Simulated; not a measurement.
# CaWO4: one candidate structure, part 3 of 4

Aim: relax CaWO4 from this start, structure reported for this formula (I4_1/a, No. 88), and see where it ends.

DFT PBE, scalar-relativistic, plane waves, PAW.

### 4 Full relaxation

The input, input.yaml:

```yaml
crystal:
  lattice:
    - [-2.6507246916, 2.6507246916, 5.7548352634]
    - [2.6507246916, -2.6507246916, 5.7548352634]
    - [2.6507246916, 2.6507246916, -5.7548352634]
  atoms:
    - { symbol: Ca, position: [0.25, 0.75, 0.5] }
    - { symbol: Ca, position: [0.5, 0.5, 0.0] }
    - { symbol: W, position: [0.75, 0.25, 0.5] }
    - { symbol: W, position: [0.0, 0.0, 0.0] }
    - { symbol: O, position: [0.5933930373, 0.4850350176, 0.407614861] }
    - { symbol: O, position: [0.2350350176, 0.3274201566, 0.3916419803] }
    - { symbol: O, position: [0.0774201566, 0.1857781763, 0.592385139] }
    - { symbol: O, position: [0.9357781763, 0.8433930373, 0.6083580197] }
    - { symbol: O, position: [0.1566069627, 0.7649649824, 0.092385139] }
    - { symbol: O, position: [0.5149649824, 0.9225798434, 0.1083580197] }
    - { symbol: O, position: [0.6725798434, 0.0642218237, 0.907614861] }
    - { symbol: O, position: [0.8142218237, 0.4066069627, 0.8916419803] }
basis:
  ecutwfc: 420
kpoints:
  mp_grid: { grid: [6, 6, 6] }
hamiltonian:
  xc: pbe
scf:
  occupations: { method: gaussian, width: 0.02 }
output:
  forces: true
  stress: true
  eigenvalues: true
relax:
  adjacent_minimum: "off"
  f_tol: 0.01
  max_steps: 80
  cell: { stress_tol: 0.05 }
```

The run is started by

```sh
$ dft run input.yaml --threads 1 --pin off --max-ram 2560MiB --backend cpu --events-out ev --progress --plain --runs-dir out
```

Standard output:

```text
Warning: RAYON_NUM_THREADS=1 ignored (pool sized by the plan → 1); use --threads N
Engine: dft, aarch64-unknown-linux-gnu
Pseudopotentials: kind: paw
Pseudopotential: Ca, paw, valence charge 10, recommended cutoff 420 eV (normal), Ca.paw
Pseudopotential: W, paw, valence charge 14, recommended cutoff 420 eV (normal), W.paw
Pseudopotential: O, paw, valence charge 6, recommended cutoff 420 eV (normal), O.paw
Functional definition: PBE
  parameter kappa = 0.804
  parameter beta = 0.06672455060314922
  exchange = pbe_x(kappa = kappa, mu = beta*pi^2/3)
  correlation = pbe_c(beta = beta)
Crystal: 12 atoms, lattice volume = 161.742 Å³
Basis set: ecut = 420 eV, 3171 PW (Γ), exchange–correlation on 96×96×96 points (8 copies of the dense FFT grid, shifted against one another)
Bands: 60, of which v1, the nominal top of the filled ones, is band 48 counted from 1 (47 counted from 0)
Symmetry: 8 space group operations
Space group: I41/a (ITA 88), of the structure as read, at distance tolerance 5.4e-5 Å
k-points: 36 of 216
Non-local potential: Ca, projectors of the file, l = 0: 3, l = 1: 2, l = 2: 2
Non-local potential: W, projectors of the file, l = 0: 3, l = 1: 2, l = 2: 2, l = 3: 1
Non-local potential: O, projectors of the file, l = 0: 2, l = 1: 2, l = 2: 1
PAW form: soft (Blöchl's): semilocal exchange-correlation on the pseudo side does not see the compensation charge
PAW one-centre angular grid: Ca, 110 points (default); XC on 64 Gauss nodes
PAW one-centre angular grid: W, 590 points (default); XC on 64 Gauss nodes
PAW one-centre angular grid: O, 110 points (default); XC on 64 Gauss nodes
Initial density: superposition of atomic densities (neutral atoms: chi_scale 0, normalization atom), corrected by the library's trained network
Initial wavefunctions: pseudopotential atomic-orbital guess
Functional: x = pbe(κ = 0.804, μ = 0.2195149727645171), c = pbe(β = 0.06672455060314922)
SCF iter   1: F=—  HF=-28955.042448 eV  |F-HF|=—  |Δ(HF+E_count)|=         —  Δρ=1.11e-3  dr2=1.00e-3  ethr=1.77e-3  ⟨swp⟩=7.8  Hψ=9881  notcnv=0  defer=8
preconditioner: auto → Resta (q_TF=auto, 2.501 Å⁻¹)  ε∞=4.4  [insulator: Δε(μ)=4.130 eV  Ē_g=13.836 eV  σ=0.020 eV  W_gap=1.00  n_scr=36 (ndim 8)  ℏωp=25.5 eV  f_vac=0.044  D(μ)=0.00/eV (n_scr^D=0)  ε∞_Penn≈4.4]
SCF iter   2: F=—  HF=-28955.043955 eV  |F-HF|=—  |Δ(HF+E_count)|=   1.51e-3  Δρ=6.15e-4  dr2=2.01e-4  ethr=1.05e-6  ⟨swp⟩=2.1  Hψ=4290  notcnv=0  defer=256
SCF iter   3: F=—  HF=-28955.044536 eV  |F-HF|=—  |Δ(HF+E_count)|=   5.82e-4  Δρ=2.73e-4  dr2=7.35e-5  ethr=2.09e-7  ⟨swp⟩=2.0  Hψ=3009  notcnv=0  defer=256
SCF iter   4: F=—  HF=-28955.044420 eV  |F-HF|=—  |Δ(HF+E_count)|=   1.16e-4  Δρ=6.22e-5  dr2=3.55e-6  ethr=7.66e-8  ⟨swp⟩=2.1  Hψ=2816  notcnv=0  defer=256
SCF iter   5: F=—  HF=-28955.044425 eV  |F-HF|=—  |Δ(HF+E_count)|=   4.87e-6  Δρ=1.32e-5  dr2=2.82e-7  ethr=3.70e-9  ⟨swp⟩=2.8  Hψ=3525  notcnv=0  defer=256
SCF iter   6: F=-28955.044425 eV  HF=-28955.044425 eV  |F-HF|=4.83e-8  |Δ(HF+E_count)|=   2.86e-7  Δρ=4.68e-6  dr2=3.57e-8  ethr=1.04e-10  ⟨swp⟩=11.3  Hψ=10111  notcnv=0
SCF 1 converged in 6 iterations: F = -28955.044425 eV  dr2 = 3.57e-8
relax step   1: F+E_penalty+E_count = -28955.04442538 eV  Δ(F+E_penalty+E_count) = +0.000e0 eV  max|allowed force component| = 2.060e-2 eV/Å  Δτ_max = 0.0000 Å  P = +0.207 GPa  Ω = 161.742 Å³  (6 SCF iters, dr2 threshold 1.00e-7 eV, accepted)
Crystal: 12 atoms, lattice volume = 162.198 Å³
Initial density: handed on by an earlier stage of this run
Initial wavefunctions: those handed on with the density
iter 1 solved again at ethr=1.10e-6 eV; its pass at ethr=3.10e-3 eV (dr2=1.06e-3 eV) is discarded
SCF iter   1: F=—  HF=-28955.043413 eV  |F-HF|=—  |Δ(HF+E_count)|=         —  Δρ=7.73e-4  dr2=1.07e-3  ethr=1.10e-6  ⟨swp⟩=2.6  Hψ=8326  notcnv=0
preconditioner: auto → Resta (q_TF=auto, 2.500 Å⁻¹)  ε∞=4.4  [insulator: Δε(μ)=4.112 eV  Ē_g=13.814 eV  σ=0.020 eV  W_gap=1.00  n_scr=36 (ndim 8)  ℏωp=25.4 eV  f_vac=0.044  D(μ)=0.00/eV (n_scr^D=0)  ε∞_Penn≈4.4]
SCF iter   2: F=—  HF=-28955.043244 eV  |F-HF|=—  |Δ(HF+E_count)|=   1.69e-4  Δρ=4.15e-4  dr2=2.28e-4  ethr=1.10e-6  ⟨swp⟩=2.0  Hψ=2753  notcnv=0
SCF iter   3: F=—  HF=-28955.043215 eV  |F-HF|=—  |Δ(HF+E_count)|=   2.92e-5  Δρ=2.21e-4  dr2=7.79e-5  ethr=2.37e-7  ⟨swp⟩=2.0  Hψ=2918  notcnv=0
SCF iter   4: F=—  HF=-28955.043004 eV  |F-HF|=—  |Δ(HF+E_count)|=   2.11e-4  Δρ=3.49e-5  dr2=1.83e-6  ethr=8.12e-8  ⟨swp⟩=2.9  Hψ=3388  notcnv=0
SCF iter   5: F=—  HF=-28955.043005 eV  |F-HF|=—  |Δ(HF+E_count)|=   1.14e-6  Δρ=9.19e-6  dr2=1.52e-7  ethr=1.90e-9  ⟨swp⟩=2.1  Hψ=3016  notcnv=0
SCF iter   6: F=-28955.043005 eV  HF=-28955.043005 eV  |F-HF|=1.14e-8  |Δ(HF+E_count)|=   1.80e-7  Δρ=1.95e-6  dr2=5.79e-9  ethr=1.52e-10  ⟨swp⟩=7.5  Hψ=8937  notcnv=0
SCF 2 converged in 6 iterations: F = -28955.043005 eV  dr2 = 5.79e-9
relax step   2: F+E_penalty+E_count = -28955.04300507 eV  Δ(F+E_penalty+E_count) = +1.420e-3 eV  max|allowed force component| = 1.609e-2 eV/Å  Δτ_max = 0.0076 Å  P = -0.061 GPa  Ω = 162.198 Å³  energy of the carried Pulay correction = -1.661e-3 eV  (6 SCF iters, dr2 threshold 1.46e-7 eV, accepted)
Crystal: 12 atoms, lattice volume = 162.123 Å³
iter 1 solved again at ethr=1.01e-7 eV; its pass at ethr=3.10e-3 eV (dr2=9.74e-5 eV) is discarded
SCF iter   1: F=—  HF=-28955.043640 eV  |F-HF|=—  |Δ(HF+E_count)|=         —  Δρ=2.76e-4  dr2=1.03e-4  ethr=1.01e-7  ⟨swp⟩=2.8  Hψ=7546  notcnv=0
preconditioner: auto → Resta (q_TF=auto, 2.500 Å⁻¹)  ε∞=4.4  [insulator: Δε(μ)=4.123 eV  Ē_g=13.824 eV  σ=0.020 eV  W_gap=1.00  n_scr=36 (ndim 8)  ℏωp=25.4 eV  f_vac=0.044  D(μ)=0.00/eV (n_scr^D=0)  ε∞_Penn≈4.4]
SCF iter   2: F=—  HF=-28955.043622 eV  |F-HF|=—  |Δ(HF+E_count)|=   1.73e-5  Δρ=1.54e-4  dr2=3.15e-5  ethr=1.01e-7  ⟨swp⟩=2.5  Hψ=3102  notcnv=0
SCF iter   3: F=—  HF=-28955.043622 eV  |F-HF|=—  |Δ(HF+E_count)|=   6.29e-7  Δρ=8.31e-5  dr2=1.03e-5  ethr=3.28e-8  ⟨swp⟩=2.8  Hψ=3274  notcnv=0
SCF iter   4: F=—  HF=-28955.043419 eV  |F-HF|=—  |Δ(HF+E_count)|=   2.03e-4  Δρ=1.06e-5  dr2=1.44e-7  ethr=1.08e-8  ⟨swp⟩=2.0  Hψ=3014  notcnv=0
SCF iter   5: F=-28955.043419 eV  HF=-28955.043419 eV  |F-HF|=8.17e-9  |Δ(HF+E_count)|=   1.33e-7  Δρ=1.94e-6  dr2=6.46e-9  ethr=2.00e-11  ⟨swp⟩=9.2  Hψ=10045  notcnv=0
SCF 3 converged in 5 iterations: F = -28955.043419 eV  dr2 = 6.46e-9
relax step   3: F+E_penalty+E_count = -28955.04341884 eV  Δ(F+E_penalty+E_count) = -4.138e-4 eV  max|allowed force component| = 1.135e-3 eV/Å  Δτ_max = 0.0034 Å  P = -0.007 GPa  Ω = 162.123 Å³  energy of the carried Pulay correction = -1.387e-3 eV  (5 SCF iters, dr2 threshold 1.92e-8 eV, accepted)
Initial wavefunctions: pseudopotential atomic-orbital guess (no wavefunctions were taken with the density)
iter 1 solved again at ethr=1.28e-8 eV; its pass at ethr=3.10e-3 eV (dr2=1.23e-5 eV) is discarded
SCF iter   1: F=—  HF=-28955.044686 eV  |F-HF|=—  |Δ(HF+E_count)|=         —  Δρ=4.08e-5  dr2=1.15e-7  ethr=1.28e-8  ⟨swp⟩=4.4  Hψ=17180  notcnv=0
preconditioner: auto → Resta (q_TF=auto, 2.500 Å⁻¹)  ε∞=4.4  [insulator: Δε(μ)=4.122 eV  Ē_g=13.823 eV  σ=0.020 eV  W_gap=1.00  n_scr=36 (ndim 8)  ℏωp=25.4 eV  f_vac=0.044  D(μ)=0.00/eV (n_scr^D=0)  ε∞_Penn≈4.4]
SCF iter   2: F=—  HF=-28955.044519 eV  |F-HF|=—  |Δ(HF+E_count)|=   1.67e-4  Δρ=2.05e-5  dr2=4.06e-8  ethr=1.20e-10  ⟨swp⟩=2.0  Hψ=3381  notcnv=0
SCF iter   3: F=—  HF=-28955.044528 eV  |F-HF|=—  |Δ(HF+E_count)|=   9.37e-6  Δρ=8.11e-6  dr2=8.08e-9  ethr=4.23e-11  ⟨swp⟩=2.0  Hψ=2822  notcnv=0
SCF iter   4: F=—  HF=-28955.044530 eV  |F-HF|=—  |Δ(HF+E_count)|=   1.63e-6  Δρ=4.26e-7  dr2=2.55e-10  ethr=8.42e-12  ⟨swp⟩=2.0  Hψ=3040  notcnv=0
SCF iter   5: F=-28955.044530 eV  HF=-28955.044530 eV  |F-HF|=5.09e-10  |Δ(HF+E_count)|=  5.13e-10  Δρ=1.95e-7  dr2=5.69e-11  ethr=1.00e-12  ⟨swp⟩=5.6  Hψ=7855  notcnv=0
SCF 4 converged in 5 iterations: F = -28955.044530 eV  dr2 = 5.69e-11
relax step   4: F+E_penalty+E_count = -28955.04453000 eV  Δ(F+E_penalty+E_count) = -1.111e-3 eV  max|allowed force component| = 1.163e-3 eV/Å  Δτ_max = 0.0000 Å  P = +0.008 GPa  Ω = 162.123 Å³  stress off target by 2.27e-2 GPa  SCF on the basis re-selected at this cell (its energy is not comparable with the rows above)  (5 SCF iters)
basis re-selected at this cell: Δ(F+E_penalty+E_count) = -1.111e-3 eV, ΔP = +0.015 GPa vs the last step (what re-selecting the basis moved, of the pressure what is left beyond the Pulay correction that the steps carried, after the strain that the cell walked since its last selection, with what the two solves' SCF thresholds leave and, on support functions, any second-order correction that the steps lacked; it is no measure of the basis error at this ecutwfc). This SCF's stress stands 2.27e-2 GPa from its target on what of the cell is left free (relax.cell.stress_tol is 5.00e-2 GPa) and its largest allowed force component is 1.16e-3 eV/Å (relax.f_tol is 1.00e-2 eV/Å): within both
SCF converged after 5 iterations
Free energy (F): -28955.044530 eV
Harris-Foulkes:  -28955.044530 eV  (|F-HF|=5.09e-10)
Internal energy: -28955.044530 eV  (E = F + TS)
E sigma→0 (E₀):  -28955.044530 eV
Fermi energy:    8.892449 eV
--- Per-component energies (eV) ---
  E_band       = -838.867250
  E_kinetic    = 2847.115070
  E_local      = -6542.237145  (includes V_loc(G=0)·N_el)
  E_nonlocal   = 509.116996
  E_hartree    = 2288.775138
  E_xc         = -1396.041901
  E_vxc        = -1568.869826  (∫ρ·V_xc dr)
  E_paw        = -20104.125129  (= ΣΔE_a)
  E_vpaw       = -661.562085  (= ΣTr[D̂ρ^β])
  E_aug_tail   = 0.019603  (compensation charges beyond the density's cutoff)
  E_ewald      = -6557.667162
  E_smearing   = -0.000000  (= −TS)
  E_closure    = -0.000000  (closes the sum)
  Σ components = -28955.044530   (vs F -28955.044530, Δ=0.00e0)
--- Forces (eV/Å), atoms counted from 1 ---
  atom   1  Ca     0.00000000     0.00000000     0.00000000
  atom   2  Ca     0.00000000     0.00000000     0.00000000
  atom   3  W      0.00000000     0.00000000     0.00000000
  atom   4  W      0.00000000     0.00000000     0.00000000
  atom   5  O      0.00048470    -0.00116321     0.00007057
  atom   6  O      0.00116321     0.00048470     0.00007057
  atom   7  O     -0.00048470     0.00116321     0.00007057
  atom   8  O     -0.00116321    -0.00048470     0.00007057
  atom   9  O     -0.00048470     0.00116321    -0.00007057
  atom  10  O     -0.00116321    -0.00048470    -0.00007057
  atom  11  O      0.00048470    -0.00116321    -0.00007057
  atom  12  O      0.00116321     0.00048470    -0.00007057
  max |Σ_I F_I| component: 6.51e-19 eV/Å
--- Stress (GPa, compression-positive) ---
        0.000356       0.000000       0.000000
       -0.000000       0.000356       0.000000
        0.000000       0.000000       0.022722
  P = ⅓ Tr σ = 0.0078 GPa (0.078 kbar)
--- Band table (eV; the first three rows and the last of 36) ---
  k-point 0: bands = ["-66.6991", "-66.6985", "-31.1285", "-31.1206", "-31.1206", "-31.1149", "-31.1149", "-31.1053", "-30.9707", "-30.9580", "-12.2101", "-12.0939", "-12.0939", "-12.0888", "-12.0888", "-11.9505", "-10.3407", "-9.3736", "-9.2435", "-9.1723", "-9.1308", "-9.1308", "-9.0112", "-9.0112", "2.3860", "2.6938", "2.7316", "2.7316", "2.8301", "3.1276", "3.3750", "3.8537", "3.8537", "3.8909", "3.9450", "4.2024", "5.0246", "5.0246", "5.2473", "5.5937", "5.7118", "5.7118", "5.7509", "5.7509", "6.1712", "6.5218", "6.8317", "6.8317", "10.9532", "11.4221", "11.6556", "11.6822", "12.6536", "12.9440", "12.9440", "13.3712", "13.3712", "13.3974", "13.8594", "14.2508"]
  k-point 1: bands = ["-66.6991", "-66.6985", "-31.1282", "-31.1215", "-31.1205", "-31.1170", "-31.1140", "-31.1057", "-30.9680", "-30.9585", "-12.2137", "-12.1162", "-12.1146", "-12.0991", "-12.0687", "-11.9488", "-10.1808", "-9.4406", "-9.2274", "-9.2016", "-9.1953", "-9.0779", "-9.0544", "-9.0138", "2.4335", "2.5156", "2.7220", "2.9264", "3.0403", "3.2279", "3.3773", "3.7160", "3.7462", "3.8248", "3.9525", "4.2813", "4.8688", "5.0898", "5.1722", "5.5749", "5.7189", "5.7633", "5.8055", "5.8382", "6.2679", "6.4556", "6.5914", "6.7538", "11.0471", "11.4828", "11.5789", "11.7706", "12.7924", "12.8646", "13.1335", "13.2009", "13.3414", "13.5745", "14.1125", "14.3328"]
  k-point 2: bands = ["-66.6990", "-66.6987", "-31.1274", "-31.1236", "-31.1194", "-31.1190", "-31.1119", "-31.1070", "-30.9648", "-30.9609", "-12.2096", "-12.1539", "-12.1307", "-12.1008", "-12.0261", "-11.9561", "-9.8885", "-9.6241", "-9.3671", "-9.2058", "-9.2005", "-9.0830", "-9.0206", "-9.0170", "2.4791", "2.6567", "2.7081", "2.9658", "3.1031", "3.2484", "3.5472", "3.7163", "3.7458", "3.7942", "3.9513", "4.2612", "4.9626", "5.0629", "5.0892", "5.4479", "5.6561", "5.7618", "5.8537", "6.0309", "6.1030", "6.3315", "6.4555", "6.5822", "11.1445", "11.3497", "11.6256", "11.7960", "12.5792", "12.8573", "13.1604", "13.4169", "13.6576", "13.8494", "14.2211", "14.4189"]
  k-point 35: bands = ["-66.6988", "-66.6988", "-31.1243", "-31.1243", "-31.1180", "-31.1180", "-31.1112", "-31.1112", "-30.9632", "-30.9632", "-12.1848", "-12.1848", "-12.1161", "-12.1161", "-11.9904", "-11.9904", "-9.8047", "-9.8047", "-9.2381", "-9.2381", "-9.1791", "-9.1791", "-8.9715", "-8.9715", "2.5002", "2.5002", "2.9469", "2.9469", "3.1185", "3.1185", "3.5239", "3.5239", "3.5618", "3.5618", "4.4962", "4.4962", "4.8596", "4.8596", "4.8864", "4.8864", "5.4343", "5.4343", "6.3675", "6.3675", "6.4611", "6.4611", "6.7664", "6.7664", "11.1270", "11.1270", "11.4362", "11.4362", "12.7429", "12.7429", "13.6764", "13.6764", "13.9565", "13.9565", "14.1743", "14.1743"]
--- Relaxed structure (3 steps of the walk, 3 accepted, 1 SCFs on fresh bases) ---
  F+E_penalty+E_count = -28955.04453000 eV   max|allowed force component| = 1.163e-3 eV/Å   (the final SCF, on the basis selected at the relaxed cell)
  cell:  # Å, volume = 162.1232 Å³
    - [-2.6526577630665225, 2.6526577630665225, 5.760002982687847]
    - [2.6526577630665225, -2.6526577630665225, 5.760002982687847]
    - [2.6526577630665225, 2.6526577630665225, -5.760002982687847]
  atoms:
    - { symbol: Ca, position: [0.25, 0.75, 0.5] }
    - { symbol: Ca, position: [0.5, 0.5, -1.363403469651532e-20] }
    - { symbol: W, position: [0.75, 0.25, 0.5] }
    - { symbol: W, position: [-1.422883040647474e-35, -1.3634034696514966e-20, -1.3634034696514888e-20] }
    - { symbol: O, position: [0.592807547948643, 0.48428246564827426, 0.4066725510625141] }
    - { symbol: O, position: [0.23428246564827432, 0.3276099145857603, 0.3914749176996313] }
    - { symbol: O, position: [0.07760991458576022, 0.186134996886129, 0.593327448937486] }
    - { symbol: O, position: [0.9361349968861292, 0.8428075479486433, 0.6085250823003688] }
    - { symbol: O, position: [0.157192452051357, 0.7657175343517257, 0.09332744893748596] }
    - { symbol: O, position: [0.5157175343517257, 0.9223900854142397, 0.10852508230036875] }
    - { symbol: O, position: [0.6723900854142398, 0.06386500311387097, 0.9066725510625141] }
    - { symbol: O, position: [0.813865003113871, 0.407192452051357, 0.8914749176996313] }
```

It took 75 s on 1 thread of Arm Neoverse V2, shared host; peak memory 0.6 GiB.

The steps of the relaxation:

| step | E - E(step 1) (eV/cell) | largest force component (eV/Å) | pressure (GPa) | volume (Å³) |
| --- | --- | --- | --- | --- |
| 1 | 0.0000 | 0.0206 | 0.21 | 161.74 |
| 2 | 0.0014 | 0.0161 | -0.06 | 162.20 |
| 3 | 0.0010 | 0.0011 | -0.01 | 162.12 |
| 4 | -0.0001 | 0.0012 | 0.01 | 162.12 |

Step 1 is the start. Step 4 repeats the geometry before it on a plane-wave basis chosen anew for that cell, so its energy need not be comparable with the rows above.

Lengths and angles in the start's conventional setting:

|  | before | after | change |
| --- | --- | --- | --- |
| a (Å) | 5.301 | 5.305 | +0.1 % |
| b (Å) | 5.301 | 5.305 | +0.1 % |
| c (Å) | 11.510 | 11.520 | +0.1 % |
| volume (Å³/atom) | 13.48 | 13.51 | +0.2 % |
| shortest distance (Å) | 1.800 | 1.801 | 0.0 % |
| space group (0.01 Å) | I4_1/a | I4_1/a | same |

Forces and stress were held to the start's 8 operations: a distortion of lower symmetry was not tested.

(Part 3 of 4 ends here.)
